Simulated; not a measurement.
# ZrIn2S2: from a guess to a relaxed structure

Aim: relax a trial structure of ZrIn2S2 and see where it ends.

Computed with an electronic-structure code (DFT PBE, scalar-relativistic, plane waves, PAW, unless a step's input says otherwise).

1 further run of the same task is left out (it didn't finish).

## (1) Starting point

It takes space group C2/m (No. 12, monoclinic). The conventional cell has a = 6.256 Å, b = 6.271 Å, c = 6.127 Å, α = 90.00°, β = 120.64°, γ = 90.00°. Around Zr (site symmetry 2/m) lie 8 S at 3.37 to 3.39 Å and 8 In at 3.44 to 3.45 Å. In (site symmetry 2) has 4 S at 2.59 to 2.60 Å in its first shell of neighbours. Around S (site symmetry m) lie 1 S at 2.55 Å and 4 In at 2.59 to 2.60 Å and 4 Zr at 3.37 to 3.39 Å.

Cell or atoms stand a little off a more symmetric structure (I4/mmm at a tolerance of 0.3 Å), so results at this geometry aren't those of that ideal crystal.

Structure file:

```cif
data_structure
_symmetry_space_group_name_H-M 'C2/m'
_symmetry_Int_Tables_number 12
_cell_length_a 6.2564
_cell_length_b 6.2706
_cell_length_c 6.1271
_cell_angle_alpha 90.000
_cell_angle_beta 120.638
_cell_angle_gamma 90.000
_cell_volume 206.82
loop_
_atom_site_label
_atom_site_type_symbol
_atom_site_symmetry_multiplicity
_atom_site_Wyckoff_symbol
_atom_site_fract_x
_atom_site_fract_y
_atom_site_fract_z
_atom_site_occupancy
Zr1 Zr 2 c 0.00000 0.00000 0.50000 1
In1 In 4 g 0.50000 0.75219 0.00000 1
S1 S 4 i 0.37731 0.00000 0.25777 1
```

Recipe of the guess: species swapped into a database cell of EuAs2Pd2 (C2/m, No. 12), with Zr on the Eu sites, S on the As sites and In on the Pd sites. Its size is a rough estimate.

## (2) A first look at the guess

File input.yaml:

```yaml
crystal:
  lattice:
    - [3.12817992, -3.13531845, 0.0]
    - [3.12817992, 3.13531845, 0.0]
    - [-3.1224439, 0.0, 5.27181147]
  atoms:
    - { symbol: Zr, position: [0.0, 0.0, 0.5] }
    - { symbol: In, position: [0.74781308, 0.25218692, 0.0] }
    - { symbol: In, position: [0.25218692, 0.74781308, 0.0] }
    - { symbol: S, position: [0.37730759, 0.37730759, 0.25776568] }
    - { symbol: S, position: [0.62269241, 0.62269241, 0.74223432] }
basis:
  ecutwfc: 420
kpoints:
  mp_grid: { grid: [4, 4, 4] }
hamiltonian:
  xc: pbe
scf:
  occupations: { method: gaussian, width: 0.1 }
  lower_state_search: "off"
output:
  forces: true
  stress: true
  eigenvalues: true
```

On the command line:

```console
> dft run input.yaml --threads 1 --pin off --max-ram 2560MiB --backend cpu --events-out ev --progress --plain --runs-dir out
```

Output (excerpt; [...] marks lines left out):

```text
[...]
SCF converged after 6 iterations
Free energy (F): -17180.424496 eV
[...]
E sigma→0 (E₀):  -17180.409257 eV
Entropy (-TS):   -0.030477 eV (-6.095 meV/atom)
Fermi energy:    12.019474 eV
[...]
--- Forces (eV/Å), atoms counted from 1 ---
  atom   1  Zr     0.00000000     0.00000000     0.00000000
  atom   2  In     0.00000000    -0.08890298     0.00000000
  atom   3  In     0.00000000     0.08890298     0.00000000
  atom   4  S     -0.13691277     0.00000000     0.92414596
  atom   5  S      0.13691277     0.00000000    -0.92414596
[...]
--- Stress (GPa, compression-positive) ---
       11.513950       0.000000      -0.263285
        0.000000      11.694527       0.000000
       -0.263286       0.000000      10.976153
  P = ⅓ Tr σ = 11.3949 GPa (113.949 kbar)
--- Band table (eV; the first three rows and the last of 24) ---
[...]
```

It took 3.9 s on 1 thread of Arm Neoverse V2, shared host; peak memory 0.39 GiB.

Read-out: pressure 11.4 GPa, largest force 0.93 eV/Å, gap on this mesh none (metal). A guess like this is first relaxed loosely on the coarse mesh.

(Continued in part 2 of 3.)
